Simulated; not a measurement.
# HgTe: response to strain, part 2 of 2

Aim: deform HgTe (zz strain of +3 %) and compute stress, forces and field gradients with LAPW, PAW and all-electron datasets made for the crystal.

DFT LDA; a database cell (COD). «Crystal datasets» are all-electron PAW datasets made for this crystal.

**5. Datasets made for this crystal**

input.yaml

```yaml
crystal:
  lattice:
    - [0.0, 3.2235, 3.320205]
    - [3.2235, 0.0, 3.320205]
    - [3.2235, 3.2235, 0.0]
  atoms:
    - { symbol: Hg, position: [0.0, 0.0, 0.0] }
    - { symbol: Te, position: [0.75, 0.75, 0.75] }
kpoints:
  mp_grid: { grid: [11, 11, 11] }
scf:
  occupations: { method: fermi_dirac, width: 0.03 }
hamiltonian:
  xc: lda
  pseudopotentials: { kind: all_electron, datasets: crystal }
output:
  forces: true
  stress: true
  eigenvalues: true
  efg: { contact_densities: true }
```

On the command line:

```sh
$ dft run input.yaml --threads 1 --pin off --max-ram 3072MiB --backend cpu --events-out ev --progress --plain --runs-dir out
```

The log of the run:

```text
hamiltonian.pseudopotentials.datasets: crystal makes datasets for this crystal and solves the spheres of its atoms anew in each pass: cutoff 240.0 eV, the density's 960.0 eV; for an error of 0.50 meV an atom under PBE, 1.0 meV for the cell; an energy difference from a run of another recipe may be off by several times the error for the cell, under r2SCAN by more, where some 0.1 meV an atom stays at smaller errors; Te in spheres of 1.376 Å, 6 of its electrons in bands, 10 on its site; Hg in spheres of 1.376 Å, 12 of its electrons in bands, 8 on its site; only band paths and densities of states list, in semicore columns, the levels of the semicore shells that are solved separately: 4d of Te, 5s of Hg, 5p of Hg
Te, Hg: output.efg is read without spin–orbit coupling, which moves field gradients at and beside such atoms by some per cent and up to a factor of two; PAW files take it under magnetization.noncollinear and magnetization.spin_orbit
Engine: dft
Pseudopotentials: kind: all_electron
Pseudopotential: Hg, paw, valence charge 20, recommended cutoff 240 eV (normal), Koelling and Harmon's equation, gaussian nucleus
Pseudopotential: Te, paw, valence charge 16, recommended cutoff 240 eV (normal), Koelling and Harmon's equation, gaussian nucleus
Functional definition: SPW92
  exchange = slater_x
  correlation = pw_c
Crystal: 2 atoms, lattice volume = 69.000 Å³
Basis set: ecut = 240 eV, 561 PW (Γ)
Bands: 13, of which v1, the nominal top of the filled ones, is band 9 counted from 1 (8 counted from 0)
Symmetry: 8 space group operations
Space group: I-4m2 (ITA 119), of the structure as read, at distance tolerance 4.1e-5 Å
k-points: 126 of 1331 (time reversal used)
Non-local potential: Hg, projectors of the file, l = 0: 1, l = 1: 1, l = 2: 2
Non-local potential: Te, projectors of the file, l = 0: 1, l = 1: 1
PAW form: soft (Blöchl's): semilocal exchange-correlation on the pseudo side does not see the compensation charge
PAW one-centre angular grid: Hg, 590 points (default); XC on its mesh's 1813 points in the sphere
PAW one-centre angular grid: Te, 110 points (default); XC on its mesh's 1857 points in the sphere
Initial density: superposition of atomic densities (neutral atoms: chi_scale 0, normalization atom)
Initial wavefunctions: pseudopotential atomic-orbital guess
Functional: x = slater, c = lda
iter 1 solved again at ethr=5.09e-3 eV; its pass at ethr=1.00e-1 eV (dr2=9.17e-1 eV) is discarded
SCF iter   1: F=—  HF=-718271.304700 eV  |F-HF|=—  |Δ(HF+E_count)|=         —  Δρ=2.47e-2  dr2=7.75e-1  ethr=5.09e-3  ⟨swp⟩=4.1  Hψ=10008  notcnv=0
preconditioner: auto → none  [insulator: Δε(μ)=0.408 eV  Ē_g=9.912 eV  σ=0.030 eV  W_gap=0.66  n_scr=14 (ndim 8)  ℏωp=19.0 eV  f_vac=0.027  D(μ)=0.04/eV (n_scr^D=0)  ε∞_Penn≈4.7]
iter 2 solved again at ethr=3.64e-4 eV; its pass at ethr=4.31e-3 eV (dr2=6.56e-2 eV) is discarded
SCF iter   2: F=—  HF=-718271.073942 eV  |F-HF|=—  |Δ(HF+E_count)|=   2.31e-1  Δρ=9.51e-3  dr2=6.73e-2  ethr=3.64e-4  ⟨swp⟩=2.3  Hψ=8073  notcnv=0  defer=3
SCF iter   3: F=—  HF=-718271.040871 eV  |F-HF|=—  |Δ(HF+E_count)|=   3.31e-2  Δρ=3.70e-3  dr2=1.20e-2  ethr=3.64e-4  ⟨swp⟩=3.1  Hψ=4796  notcnv=0  defer=6
SCF iter   4: F=—  HF=-718271.034411 eV  |F-HF|=—  |Δ(HF+E_count)|=   6.46e-3  Δρ=4.58e-4  dr2=1.06e-4  ethr=6.68e-5  ⟨swp⟩=3.0  Hψ=4603  notcnv=0  defer=1
SCF iter   5: F=—  HF=-718271.036370 eV  |F-HF|=—  |Δ(HF+E_count)|=   1.96e-3  Δρ=1.81e-4  dr2=4.68e-5  ethr=5.90e-7  ⟨swp⟩=3.1  Hψ=4431  notcnv=0
SCF iter   6: F=—  HF=-718271.036341 eV  |F-HF|=—  |Δ(HF+E_count)|=   2.85e-5  Δρ=4.43e-5  dr2=1.34e-6  ethr=2.60e-7  ⟨swp⟩=3.0  Hψ=3169  notcnv=0
SCF iter   7: F=—  HF=-718271.036341 eV  |F-HF|=—  |Δ(HF+E_count)|=   5.03e-7  Δρ=5.26e-6  dr2=1.84e-8  ethr=7.47e-9  ⟨swp⟩=3.0  Hψ=3819  notcnv=0
SCF iter   8: F=-718271.036341 eV  HF=-718271.036341 eV  |F-HF|=1.51e-9  |Δ(HF+E_count)|=   1.98e-8  Δρ=1.16e-6  dr2=1.14e-9  ethr=1.02e-10  ⟨swp⟩=3.0  Hψ=3516  notcnv=0
SCF 1 converged in 8 iterations: F = -718271.036342 eV  dr2 = 1.14e-9
  Residual-converged pass: ⟨swp⟩=2.7  Hψ=2648  notcnv=0  max |occ|·‖R‖ = 5.3e-6 eV (tolerance 5.3e-6 eV)  dr2=1.13e-9  dr2_onsite=1.53e-9  max |Δocc| = 5.9e-10
SCF converged after 8 iterations
Free energy (F): -718271.036342 eV
Harris-Foulkes:  -718271.036342 eV  (|F-HF|=1.51e-9)
Internal energy: -718271.036215 eV  (E = F + TS)
E sigma→0 (E₀):  -718271.036278 eV
Entropy (-TS):   -0.000127 eV (-0.063 meV/atom)
Past the cutoff: the bands carry plane waves up to 1.75 times it, of which those up to 1.5 times it add -0.000290 eV an atom, each by itself; the spheres take 0.000732 eV an atom off the energy for waves past 1.75 times it
By the cutoff:   a pressure is off by up to 0.008 GPa (1.2 times the spheres' own share and the shells' term, over an atom's volume, and 0.004 GPa: a bound that held against runs at twice the plane waves)
Past the cutoffs: a stress includes 0.0010 GPa for waves and charges beyond them, in addition to the slope of what the spheres take
In the spheres:  the bands' charges fall short by 4.8e-6 e at most (sound up to 1e-3), those of shells solved beside the bands by 3.6e-7 e (sound up to 5e-4)
Fermi energy:    10.166566 eV
--- Per-component energies (eV) ---
  The terms above E_closure are by the made datasets' own strengths, without shells solved beside the bands.
--- Forces (eV/Å), atoms counted from 1 ---
  atom   1  Hg    -0.00000000     0.00000000    -0.00000000
  atom   2  Te     0.00000000     0.00000000    -0.00000000
  max |Σ_I F_I| component: 6.77e-17 eV/Å
--- Stress (GPa, compression-positive) ---
       -1.346425      -0.000000      -0.000000
        0.000000      -1.346425       0.000000
       -0.000000       0.000000      -1.903912
  P = ⅓ Tr σ = -1.5323 GPa (-15.323 kbar)
  It holds what live shells' own plane waves past their cutoff add
--- PAW observables at the nuclei: V_zz in 10²¹ V/m², potentials from the cell's mean, atoms counted from 1 ---
  atom   1  Hg V_zz =    -1.516948   η = 0.0000   by run symmetry: allowed
            electrostatic potential = -16781.545491 V   contact ρ = 14066157.049677 e/Å³
  atom   2  Te V_zz =    +1.579614   η = 0.0000   by run symmetry: allowed
            electrostatic potential = -8642.913642 V   contact ρ = 1462767.056559 e/Å³
--- Band table (eV; the first three rows and the last of 126) ---
  k-point 0: bands = ["-1.8066", "2.8994", "2.9062", "2.9062", "3.4007", "3.4216", "9.1361", "10.0410", "10.1480", "10.1480", "14.3427"]
  k-point 1: bands = ["-1.7667", "2.9099", "2.9176", "2.9200", "3.4000", "3.4198", "8.5242", "9.9792", "10.0583", "10.5033", "14.1968"]
  k-point 2: bands = ["-1.6569", "2.9392", "2.9473", "2.9710", "3.4004", "3.4165", "7.5113", "9.7459", "9.8376", "10.8207", "14.3382"]
  k-point 125: bands = ["-1.0772", "3.0850", "3.2223", "3.2363", "3.4678", "3.8194", "4.6520", "7.8262", "8.0508", "12.1926", "12.8221"]
```

It took 12 s on 1 thread of Intel Xeon 6975P-C (Granite Rapids), shared host; peak memory 0.76 GiB.

This run gives: pressure -1.53 GPa; no gap; Vzz Hg1 -1.52 (η = 0.00), Te2 1.58 (η = 0.00) (10²¹ V/m²).

**6. Stress and forces compared**

Stress (GPa, compression positive):

```tsv
method	xx	yy	zz	yz	xz	xy
LAPW	-1.35	-1.35	-1.90	0.00	0.00	0.00
PAW	-1.36	-1.36	-1.91	0.00	0.00	0.00
crystal datasets	-1.35	-1.35	-1.90	0.00	0.00	0.00
```

| method | pressure (GPa) | Vzz Hg1 (10²¹ V/m²) | Vzz Te2 (10²¹ V/m²) | SCF cycles, all passes |
| --- | --- | --- | --- | --- |
| LAPW | -1.53 | – | – | 8 |
| PAW | -1.54 | -1.53 | 1.59 | 6 |
| crystal datasets | -1.53 | -1.52 | 1.58 | 8 |

**7. Summary of results**

This closing draws on all 2 parts.

| quantity | value |
| --- | --- |
| pressure | LAPW -1.53, PAW -1.54, crystal datasets -1.53 GPa |
| largest shear or deviatoric stress (LAPW) | 0.37 GPa |

In words: The largest part of the stress beyond the pressure is 0.37 GPa in size, in the zz component; the atoms are carried along and not relaxed. No run of the undeformed cell stands beside it, so the pressure holds what the given cell had before the change. PAW: stress within 0.01 GPa of LAPW. Crystal datasets: stress within 0.01 GPa of LAPW. Spin-orbit coupling is left out, though the cell holds Hg; in elements this heavy it can shift bands and gaps by tenths of an eV.
